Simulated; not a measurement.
# ZrF (doublet): PBE, r2SCAN, PBE0, B3LYP, wB97M-V, B2PLYP, RPA-PBE over vertical spin and charge gaps, def2-TZVPP, part 2 of 3

The steps go on from the part before.

## (16) B3LYP, charge 1, singlet

The input, in.yaml:

```yaml
crystal:
  periodic: [false, false, false]
  atoms:
    - {symbol: Zr, position_ang: [0.000000, 0.000000, 0.000000]}
    - {symbol: F, position_ang: [0.000000, 0.000000, 1.857200]}
basis:
  gaussian: {orbitals: def2-TZVPP}
total_charge: 1
magnetization: {spin_polarized: true, initial_magnetization: 0}
hamiltonian: {xc: {name: B3LYP}}
```

On the command line:

```sh
$ dft run in.yaml --threads 1 --pin off --events-out ev --progress --plain --max-ram 3968MiB --backend cpu
```

What it wrote, cut to the lines that bear on the results:

```text
Functional definition: B3LYP
  name "B3LYP"
  cite "Stephens, Devlin, Chabalowski & Frisch, J. Phys. Chem. 98, 11623 (1994) doi:10.1021/j100096a001"
  cite "Becke, Phys. Rev. A 38, 3098 (1988) doi:10.1103/PhysRevA.38.3098"
  cite "Lee, Yang & Parr, Phys. Rev. B 37, 785 (1988) doi:10.1103/PhysRevB.37.785"
  cite "Vosko, Wilk & Nusair, Can. J. Phys. 58, 1200 (1980) doi:10.1139/p80-159"
[...]
502 factors; their error is unknown
[...]
mean field -3991.01607349 eV, -146.6671354929 hartree, gradient 2.5e-5 eV, S^2 0.991944; 15 other end points of the search recorded, 0 dependent functions left out
reference -3991.01625708 eV, -146.6671422396 hartree; 10, 10 occupied and 77, 77 virtual orbitals, 502 factors
Total energy: -3991.01625708 eV, -146.6671422396 hartree
```

Run time: 25 s. Hardware: 1 thread of AMD EPYC 7R13, shared host.

From the report: ⟨S²⟩ of the determinant 0.992 (pure singlet: 0.00). The determinant is far from a pure spin state, so its energy mixes those of several spin states (harmless only where they are near-degenerate, as at dissociation).

From charge 0, doublet: +7.014 eV.

## (17) B3LYP, charge 1, triplet

Changes to in.yaml since step 16:

```diff
@@ -8,3 +8,3 @@
 total_charge: 1
-magnetization: {spin_polarized: true, initial_magnetization: 0}
+magnetization: {spin_polarized: true, initial_magnetization: 2}
 hamiltonian: {xc: {name: B3LYP}}
```

The command is unchanged.

What it wrote, cut to the lines that bear on the results:

```text
Functional definition: B3LYP
  name "B3LYP"
  cite "Stephens, Devlin, Chabalowski & Frisch, J. Phys. Chem. 98, 11623 (1994) doi:10.1021/j100096a001"
  cite "Becke, Phys. Rev. A 38, 3098 (1988) doi:10.1103/PhysRevA.38.3098"
  cite "Lee, Yang & Parr, Phys. Rev. B 37, 785 (1988) doi:10.1103/PhysRevB.37.785"
  cite "Vosko, Wilk & Nusair, Can. J. Phys. 58, 1200 (1980) doi:10.1139/p80-159"
[...]
502 factors; their error is unknown
[...]
mean field -3991.19183182 eV, -146.6735944923 hartree, gradient 3.1e-6 eV, S^2 2.001637; 13 other end points of the search recorded, 0 dependent functions left out
reference -3991.19201614 eV, -146.6736012661 hartree; 11, 9 occupied and 76, 78 virtual orbitals, 502 factors
Total energy: -3991.19201614 eV, -146.6736012661 hartree
```

Run time: 19 s. Hardware: 1 thread of AMD EPYC 7R13, shared host.

From the report: ⟨S²⟩ of the determinant 2.002 (pure triplet: 2.00).

From charge 0, doublet: +6.838 eV.

## (18) wB97M-V, charge 0, doublet

The input, in.yaml:

```yaml
crystal:
  periodic: [false, false, false]
  atoms:
    - {symbol: Zr, position_ang: [0.000000, 0.000000, 0.000000]}
    - {symbol: F, position_ang: [0.000000, 0.000000, 1.857200]}
basis:
  gaussian: {orbitals: def2-TZVPP}
magnetization: {spin_polarized: true, initial_magnetization: 1}
hamiltonian: {xc: {name: wB97M-V}}
output: {forces: true, orbitals: {seedname: orbitals}}
```

Same command.

What it wrote:

```text
Functional definition: wB97M-V
  name "wB97M-V"
  cite "Mardirossian & Head-Gordon, J. Chem. Phys. 144, 214110 (2016) doi:10.1063/1.4952647"
  cite "Becke, J. Chem. Phys. 107, 8554 (1997) doi:10.1063/1.475007"
  cite "Vydrov & Van Voorhis, J. Chem. Phys. 133, 244103 (2010) doi:10.1063/1.3521275"
  # Of w^i u^j: cxij and so on, Table III.
  parameter omega = 0.3/bohr
  parameter cx = 0.15
  parameter cx01 = 1.007
  parameter cx10 = 0.259
  parameter css00 = 0.443
  parameter css04 = -1.437
  parameter css10 = -4.535
  parameter css20 = -3.390
  parameter css43 = 4.278
  parameter cos00 = 1.000
  parameter cos10 = 1.358
  parameter cos20 = 2.924
  parameter cos21 = -8.812
  parameter cos60 = -1.390
  parameter cos61 = 9.142
  parameter b = 6.0
  parameter c = 0.01
  gx(w, u) = 1 - cx + cx01*u + cx10*w
  gss(w, u) = css00 + css04*u^4 + css10*w + css20*w^2 + css43*w^4*u^3
  gos(w, u) = cos00 + cos10*w + (cos20 + cos21*u)*w^2 + (cos60 + cos61*u)*w^6
  exchange = spin_sum(e_x_unif_sr(omega)*gx(b97_w, b97_u_x)) + cx*exact_x_sr(omega) + exact_x_lr(omega)
  correlation = spin_sum(e_c_pw_mod_same_spin*gss(b97_w, b97_u_same))
      + integral(e_c_pw_mod_opposite_spin*gos(b97_w_opposite, b97_u_opposite)) + vv10(b, c)
486 factors; their error is unknown
115 factors; integrals over basis functions are off by at most 1.9e-4 eV
mean field evaluation 1: about -3991.7502 eV, gradient 2.7e1 eV
mean field evaluation 2: about -3987.2454 eV, gradient 5.0e1 eV
mean field evaluation 4: about -3994.5899 eV, gradient 6.0e-1 eV
mean field evaluation 8: about -3994.6024 eV, gradient 8.2e-2 eV
mean field evaluation 16: about -3994.6220 eV, gradient 9.7e-4 eV
mean field evaluation 32: about -3994.6028 eV, gradient 3.6e-1 eV
mean field -3994.62200237 eV, -146.7996509350 hartree, gradient 7.8e-6 eV, S^2 0.764961; 2 other end points of the search recorded, 0 dependent functions left out
the calculation of the forces begins
reference -3994.62204452 eV, -146.7996524840 hartree; 11, 10 occupied and 76, 77 virtual orbitals, 486 factors
Total energy: -3994.62204452 eV, -146.7996524840 hartree
Atom 0 at     0.000000     0.000000     0.000000 Å, force     0.000000    -0.000000     0.002459 eV/Å
Atom 1 at     0.000000     0.000000     1.857200 Å, force    -0.000000    -0.000000    -0.002459 eV/Å
Dipole moment:     0.000000     0.000000    -0.345552 e Å
```

Wall time 24 s (1 thread of AMD EPYC 7R13, shared host); peak memory 0.36 GiB.

From the report: ⟨S²⟩ of the determinant 0.765 (pure doublet: 0.75).

## (19) wB97M-V, charge 0, quartet

Changes to in.yaml since step 18:

```diff
@@ -7,3 +7,3 @@
   gaussian: {orbitals: def2-TZVPP}
-magnetization: {spin_polarized: true, initial_magnetization: 1}
+magnetization: {spin_polarized: true, initial_magnetization: 3}
 hamiltonian: {xc: {name: wB97M-V}}
```

Same command.

What it wrote:

```text
Functional definition: wB97M-V
  name "wB97M-V"
  cite "Mardirossian & Head-Gordon, J. Chem. Phys. 144, 214110 (2016) doi:10.1063/1.4952647"
  cite "Becke, J. Chem. Phys. 107, 8554 (1997) doi:10.1063/1.475007"
  cite "Vydrov & Van Voorhis, J. Chem. Phys. 133, 244103 (2010) doi:10.1063/1.3521275"
  # Of w^i u^j: cxij and so on, Table III.
  parameter omega = 0.3/bohr
  parameter cx = 0.15
  parameter cx01 = 1.007
  parameter cx10 = 0.259
  parameter css00 = 0.443
  parameter css04 = -1.437
  parameter css10 = -4.535
  parameter css20 = -3.390
  parameter css43 = 4.278
  parameter cos00 = 1.000
  parameter cos10 = 1.358
  parameter cos20 = 2.924
  parameter cos21 = -8.812
  parameter cos60 = -1.390
  parameter cos61 = 9.142
  parameter b = 6.0
  parameter c = 0.01
  gx(w, u) = 1 - cx + cx01*u + cx10*w
  gss(w, u) = css00 + css04*u^4 + css10*w + css20*w^2 + css43*w^4*u^3
  gos(w, u) = cos00 + cos10*w + (cos20 + cos21*u)*w^2 + (cos60 + cos61*u)*w^6
  exchange = spin_sum(e_x_unif_sr(omega)*gx(b97_w, b97_u_x)) + cx*exact_x_sr(omega) + exact_x_lr(omega)
  correlation = spin_sum(e_c_pw_mod_same_spin*gss(b97_w, b97_u_same))
      + integral(e_c_pw_mod_opposite_spin*gos(b97_w_opposite, b97_u_opposite)) + vv10(b, c)
486 factors; their error is unknown
115 factors; integrals over basis functions are off by at most 1.9e-4 eV
mean field evaluation 1: about -3991.9845 eV, gradient 2.5e1 eV
mean field evaluation 2: about -3990.6110 eV, gradient 3.7e1 eV
mean field evaluation 4: about -3994.3177 eV, gradient 1.0e0 eV
mean field evaluation 8: about -3994.3353 eV, gradient 2.6e-2 eV
mean field evaluation 16: about -3994.3561 eV, gradient 2.8e-4 eV
mean field evaluation 32: about -3994.3627 eV, gradient 9.5e-6 eV
mean field -3994.36274293 eV, -146.7901233262 hartree, gradient 9.1e-7 eV, S^2 3.752221; 8 other end points of the search recorded, 0 dependent functions left out
the calculation of the forces begins
reference -3994.36278709 eV, -146.7901249492 hartree; 12, 9 occupied and 75, 78 virtual orbitals, 486 factors
Total energy: -3994.36278709 eV, -146.7901249492 hartree
Atom 0 at     0.000000     0.000000     0.000000 Å, force    -0.000000    -0.000000    -1.059184 eV/Å
Atom 1 at     0.000000     0.000000     1.857200 Å, force     0.000000     0.000000     1.059184 eV/Å
Dipole moment:    -0.000001     0.000001    -0.562557 e Å
```

Run time: 37 s. Hardware: 1 thread of AMD EPYC 7R13, shared host; peak memory 0.36 GiB.

From the report: ⟨S²⟩ of the determinant 3.752 (pure quartet: 3.75).

From charge 0, doublet: +0.259 eV.

## (20) wB97M-V, charge 1, singlet

Changes to in.yaml since step 19:

```diff
@@ -7,3 +7,4 @@
   gaussian: {orbitals: def2-TZVPP}
-magnetization: {spin_polarized: true, initial_magnetization: 3}
+total_charge: 1
+magnetization: {spin_polarized: true, initial_magnetization: 0}
 hamiltonian: {xc: {name: wB97M-V}}
```

Launched as before.

What it wrote:

```text
Functional definition: wB97M-V
  name "wB97M-V"
  cite "Mardirossian & Head-Gordon, J. Chem. Phys. 144, 214110 (2016) doi:10.1063/1.4952647"
  cite "Becke, J. Chem. Phys. 107, 8554 (1997) doi:10.1063/1.475007"
  cite "Vydrov & Van Voorhis, J. Chem. Phys. 133, 244103 (2010) doi:10.1063/1.3521275"
  # Of w^i u^j: cxij and so on, Table III.
  parameter omega = 0.3/bohr
  parameter cx = 0.15
  parameter cx01 = 1.007
  parameter cx10 = 0.259
  parameter css00 = 0.443
  parameter css04 = -1.437
  parameter css10 = -4.535
  parameter css20 = -3.390
  parameter css43 = 4.278
  parameter cos00 = 1.000
  parameter cos10 = 1.358
  parameter cos20 = 2.924
  parameter cos21 = -8.812
  parameter cos60 = -1.390
  parameter cos61 = 9.142
  parameter b = 6.0
  parameter c = 0.01
  gx(w, u) = 1 - cx + cx01*u + cx10*w
  gss(w, u) = css00 + css04*u^4 + css10*w + css20*w^2 + css43*w^4*u^3
  gos(w, u) = cos00 + cos10*w + (cos20 + cos21*u)*w^2 + (cos60 + cos61*u)*w^6
  exchange = spin_sum(e_x_unif_sr(omega)*gx(b97_w, b97_u_x)) + cx*exact_x_sr(omega) + exact_x_lr(omega)
  correlation = spin_sum(e_c_pw_mod_same_spin*gss(b97_w, b97_u_same))
      + integral(e_c_pw_mod_opposite_spin*gos(b97_w_opposite, b97_u_opposite)) + vv10(b, c)
486 factors; their error is unknown
115 factors; integrals over basis functions are off by at most 1.9e-4 eV
mean field evaluation 1: about -3969.1464 eV, gradient 7.2e1 eV
mean field evaluation 2: about -3751.7836 eV, gradient 2.1e2 eV
mean field evaluation 4: about -3986.5812 eV, gradient 2.9e0 eV
mean field evaluation 8: about -3986.7086 eV, gradient 1.7e-1 eV
mean field evaluation 16: about -3986.7317 eV, gradient 8.1e-4 eV
mean field evaluation 32: about -3987.6617 eV, gradient 5.3e-1 eV
mean field evaluation 64: about -3987.6551 eV, gradient 9.8e-1 eV
mean field -3987.66830343 eV, -146.5441072123 hartree, gradient 5.8e-6 eV, S^2 0.972340; 7 other end points of the search recorded, 0 dependent functions left out
the calculation of the forces begins
reference -3987.66834556 eV, -146.5441087608 hartree; 10, 10 occupied and 77, 77 virtual orbitals, 486 factors
Total energy: -3987.66834556 eV, -146.5441087608 hartree
Atom 0 at     0.000000     0.000000     0.000000 Å, force    -0.000000    -0.000000     0.913980 eV/Å
Atom 1 at     0.000000     0.000000     1.857200 Å, force    -0.000000    -0.000000    -0.913980 eV/Å
Dipole moment:     0.000000    -0.000000    -1.108840 e Å
```

Wall time 35 s (1 thread of AMD EPYC 7R13, shared host); peak memory 0.36 GiB.

From the report: ⟨S²⟩ of the determinant 0.972 (pure singlet: 0.00). The determinant is far from a pure spin state, so its energy mixes those of several spin states (harmless only where they are near-degenerate, as at dissociation).

From charge 0, doublet: +6.954 eV.

## (21) wB97M-V, charge 1, triplet

Changes to in.yaml since step 20:

```diff
@@ -8,3 +8,3 @@
 total_charge: 1
-magnetization: {spin_polarized: true, initial_magnetization: 0}
+magnetization: {spin_polarized: true, initial_magnetization: 2}
 hamiltonian: {xc: {name: wB97M-V}}
```

The command is unchanged.

What it wrote:

```text
Functional definition: wB97M-V
  name "wB97M-V"
  cite "Mardirossian & Head-Gordon, J. Chem. Phys. 144, 214110 (2016) doi:10.1063/1.4952647"
  cite "Becke, J. Chem. Phys. 107, 8554 (1997) doi:10.1063/1.475007"
  cite "Vydrov & Van Voorhis, J. Chem. Phys. 133, 244103 (2010) doi:10.1063/1.3521275"
  # Of w^i u^j: cxij and so on, Table III.
  parameter omega = 0.3/bohr
  parameter cx = 0.15
  parameter cx01 = 1.007
  parameter cx10 = 0.259
  parameter css00 = 0.443
  parameter css04 = -1.437
  parameter css10 = -4.535
  parameter css20 = -3.390
  parameter css43 = 4.278
  parameter cos00 = 1.000
  parameter cos10 = 1.358
  parameter cos20 = 2.924
  parameter cos21 = -8.812
  parameter cos60 = -1.390
  parameter cos61 = 9.142
  parameter b = 6.0
  parameter c = 0.01
  gx(w, u) = 1 - cx + cx01*u + cx10*w
  gss(w, u) = css00 + css04*u^4 + css10*w + css20*w^2 + css43*w^4*u^3
  gos(w, u) = cos00 + cos10*w + (cos20 + cos21*u)*w^2 + (cos60 + cos61*u)*w^6
  exchange = spin_sum(e_x_unif_sr(omega)*gx(b97_w, b97_u_x)) + cx*exact_x_sr(omega) + exact_x_lr(omega)
  correlation = spin_sum(e_c_pw_mod_same_spin*gss(b97_w, b97_u_same))
      + integral(e_c_pw_mod_opposite_spin*gos(b97_w_opposite, b97_u_opposite)) + vv10(b, c)
486 factors; their error is unknown
115 factors; integrals over basis functions are off by at most 1.9e-4 eV
mean field evaluation 1: about -3970.2666 eV, gradient 7.2e1 eV
mean field evaluation 2: about -3773.2504 eV, gradient 2.1e2 eV
mean field evaluation 4: about -3986.6455 eV, gradient 2.9e0 eV
mean field evaluation 8: about -3986.8551 eV, gradient 6.5e-1 eV
mean field evaluation 16: about -3987.2904 eV, gradient 3.6e-2 eV
mean field evaluation 32: about -3987.8688 eV, gradient 2.5e-5 eV
mean field evaluation 64: about -3987.8630 eV, gradient 9.8e-1 eV
mean field -3987.86875690 eV, -146.5514737417 hartree, gradient 3.8e-6 eV, S^2 2.001766; 7 other end points of the search recorded, 0 dependent functions left out
the calculation of the forces begins
reference -3987.86880107 eV, -146.5514753646 hartree; 11, 9 occupied and 76, 78 virtual orbitals, 486 factors
Total energy: -3987.86880107 eV, -146.5514753646 hartree
Atom 0 at     0.000000     0.000000     0.000000 Å, force     0.000000     0.000000     0.978135 eV/Å
Atom 1 at     0.000000     0.000000     1.857200 Å, force    -0.000000    -0.000000    -0.978135 eV/Å
Dipole moment:     0.000000     0.000000    -1.084703 e Å
```

Run time: 39 s. Hardware: 1 thread of AMD EPYC 7R13, shared host; peak memory 0.36 GiB.

From the report: ⟨S²⟩ of the determinant 2.002 (pure triplet: 2.00).

From charge 0, doublet: +6.753 eV.

## (22) B2PLYP, charge 0, doublet

The input, in.yaml:

```yaml
crystal:
  periodic: [false, false, false]
  atoms:
    - {symbol: Zr, position_ang: [0.000000, 0.000000, 0.000000]}
    - {symbol: F, position_ang: [0.000000, 0.000000, 1.857200]}
basis:
  gaussian: {orbitals: def2-TZVPP}
magnetization: {spin_polarized: true, initial_magnetization: 1}
hamiltonian: {xc: {name: B2PLYP}}
correlation: {electrons: outside_noble_gas}
```

Launched as before.

What it wrote, cut to the lines that bear on the results:

```text
Functional definition: B2PLYP
  name "B2PLYP"
  cite "Grimme, J. Chem. Phys. 124, 034108 (2006) doi:10.1063/1.2148954"
  cite "Becke, Phys. Rev. A 38, 3098 (1988) doi:10.1103/PhysRevA.38.3098"
  cite "Lee, Yang & Parr, Phys. Rev. B 37, 785 (1988) doi:10.1103/PhysRevB.37.785"
[...]
583 factors; integrals over basis functions are off by at most 1.4e-3 eV
[...]
mean field -3988.97762981 eV, -146.5922240695 hartree, gradient 2.4e-8 eV, S^2 1.001181; 8 other end points of the search recorded, 0 dependent functions left out
5 core orbitals not correlated: weight in the atoms' cores, before any rotation towards them, 0.762 or more for the frozen orbitals, at most 0.233 for the correlated occupied ones
reference -3988.97774428 eV, -146.5922282762 hartree; 6, 5 occupied and 76, 77 virtual orbitals, 583 factors
second order -10.80216863 eV of doubles, -0.00000000 eV of singles
Total energy: -3991.89432982 eV, -146.6994108176 hartree
```

It took 24 s on 1 thread of AMD EPYC 7R13, shared host.

From the report: ⟨S²⟩ of the determinant 1.001 (pure doublet: 0.75).

## (23) B2PLYP, charge 0, quartet

Changes to in.yaml since step 22:

```diff
@@ -7,3 +7,3 @@
   gaussian: {orbitals: def2-TZVPP}
-magnetization: {spin_polarized: true, initial_magnetization: 1}
+magnetization: {spin_polarized: true, initial_magnetization: 3}
 hamiltonian: {xc: {name: B2PLYP}}
```

Launched as before.

What it wrote, cut to the lines that bear on the results:

```text
Functional definition: B2PLYP
  name "B2PLYP"
  cite "Grimme, J. Chem. Phys. 124, 034108 (2006) doi:10.1063/1.2148954"
  cite "Becke, Phys. Rev. A 38, 3098 (1988) doi:10.1103/PhysRevA.38.3098"
  cite "Lee, Yang & Parr, Phys. Rev. B 37, 785 (1988) doi:10.1103/PhysRevB.37.785"
[...]
583 factors; integrals over basis functions are off by at most 1.4e-3 eV
[...]
mean field -3988.92391236 eV, -146.5902499896 hartree, gradient 5.4e-6 eV, S^2 3.752603; 8 other end points of the search recorded, 0 dependent functions left out
5 core orbitals not correlated: weight in the atoms' cores, before any rotation towards them, 0.672 or more for the frozen orbitals, at most 0.322 for the correlated occupied ones
reference -3988.92403213 eV, -146.5902543910 hartree; 7, 4 occupied and 75, 78 virtual orbitals, 583 factors
second order -10.06423427 eV of doubles, -0.00000000 eV of singles
Total energy: -3991.64137538 eV, -146.6901149136 hartree
```

Run time: 12 s. Hardware: 1 thread of AMD EPYC 7R13, shared host.

From the report: ⟨S²⟩ of the determinant 3.753 (pure quartet: 3.75).

From charge 0, doublet: +0.253 eV.

## (24) B2PLYP, charge 1, singlet

Changes to in.yaml since step 23:

```diff
@@ -7,3 +7,4 @@
   gaussian: {orbitals: def2-TZVPP}
-magnetization: {spin_polarized: true, initial_magnetization: 3}
+total_charge: 1
+magnetization: {spin_polarized: true, initial_magnetization: 0}
 hamiltonian: {xc: {name: B2PLYP}}
```

Same command.

What it wrote, cut to the lines that bear on the results:

```text
Functional definition: B2PLYP
  name "B2PLYP"
  cite "Grimme, J. Chem. Phys. 124, 034108 (2006) doi:10.1063/1.2148954"
  cite "Becke, Phys. Rev. A 38, 3098 (1988) doi:10.1103/PhysRevA.38.3098"
  cite "Lee, Yang & Parr, Phys. Rev. B 37, 785 (1988) doi:10.1103/PhysRevB.37.785"
[...]
583 factors; integrals over basis functions are off by at most 1.4e-3 eV
[...]
mean field -3982.31792588 eV, -146.3474844640 hartree, gradient 2.1e-6 eV, S^2 0.980218; 11 other end points of the search recorded, 0 dependent functions left out
5 core orbitals not correlated: weight in the atoms' cores, before any rotation towards them, 0.838 or more for the frozen orbitals, at most 0.157 for the correlated occupied ones
reference -3982.31804069 eV, -146.3474886832 hartree; 5, 5 occupied and 77, 77 virtual orbitals, 583 factors
second order -10.12713705 eV of doubles, -0.00000000 eV of singles
Total energy: -3985.05236769 eV, -146.4479733471 hartree
```

It took 15 s on 1 thread of AMD EPYC 7R13, shared host.

From the report: ⟨S²⟩ of the determinant 0.980 (pure singlet: 0.00). The determinant is far from a pure spin state, so its energy mixes those of several spin states (harmless only where they are near-degenerate, as at dissociation).

From charge 0, doublet: +6.842 eV.

## (25) B2PLYP, charge 1, triplet

Changes to in.yaml since step 24:

```diff
@@ -8,3 +8,3 @@
 total_charge: 1
-magnetization: {spin_polarized: true, initial_magnetization: 0}
+magnetization: {spin_polarized: true, initial_magnetization: 2}
 hamiltonian: {xc: {name: B2PLYP}}
```

The command is unchanged.

What it wrote, cut to the lines that bear on the results:

```text
Functional definition: B2PLYP
  name "B2PLYP"
  cite "Grimme, J. Chem. Phys. 124, 034108 (2006) doi:10.1063/1.2148954"
  cite "Becke, Phys. Rev. A 38, 3098 (1988) doi:10.1103/PhysRevA.38.3098"
  cite "Lee, Yang & Parr, Phys. Rev. B 37, 785 (1988) doi:10.1103/PhysRevB.37.785"
[...]
583 factors; integrals over basis functions are off by at most 1.4e-3 eV
[...]
mean field -3982.56279338 eV, -146.3564831786 hartree, gradient 2.6e-6 eV, S^2 2.002592; 9 other end points of the search recorded, 0 dependent functions left out
5 core orbitals not correlated: weight in the atoms' cores, before any rotation towards them, 0.818 or more for the frozen orbitals, at most 0.177 for the correlated occupied ones
reference -3982.56290915 eV, -146.3564874333 hartree; 6, 4 occupied and 76, 78 virtual orbitals, 583 factors
second order -10.04253312 eV of doubles, -0.00000000 eV of singles
Total energy: -3985.27439310 eV, -146.4561326303 hartree
```

Run time: 15 s. Hardware: 1 thread of AMD EPYC 7R13, shared host.

From the report: ⟨S²⟩ of the determinant 2.003 (pure triplet: 2.00).

From charge 0, doublet: +6.620 eV.

## (26) RPA-PBE, charge 0, doublet

The input, in.yaml:

```yaml
crystal:
  periodic: [false, false, false]
  atoms:
    - {symbol: Zr, position_ang: [0.000000, 0.000000, 0.000000]}
    - {symbol: F, position_ang: [0.000000, 0.000000, 1.857200]}
basis:
  gaussian: {orbitals: def2-TZVPP}
magnetization: {spin_polarized: true, initial_magnetization: 1}
hamiltonian: {xc: {name: PBE}}
correlation: {method: rpa, electrons: outside_noble_gas}
```

Same command.

What it wrote, cut to the lines that bear on the results:

```text
Functional definition: PBE
  name "PBE"
  cite "Perdew, Burke & Ernzerhof, Phys. Rev. Lett. 77, 3865 (1996) doi:10.1103/PhysRevLett.77.3865"
  parent pbe
[...]
583 factors; integrals over basis functions are off by at most 1.4e-3 eV
[...]
mean field -3995.23585277 eV, -146.8222095212 hartree, gradient 2.1e-6 eV, S^2 1.240656; 20 other end points of the search recorded, 0 dependent functions left out
5 core orbitals not correlated: weight in the atoms' cores, before any rotation towards them, 0.881 or more for the frozen orbitals, at most 0.115 for the correlated occupied ones
reference -3972.32507772 eV, -145.9802540677 hartree; 6, 5 occupied and 76, 77 virtual orbitals, 583 factors
Total energy: -3986.74881017 eV, -146.5103164585 hartree
```

Wall time 43 s (1 thread of AMD EPYC 7R13, shared host).

From the report: ⟨S²⟩ of the determinant 1.241 (pure doublet: 0.75).

[end of part 2 of 3]
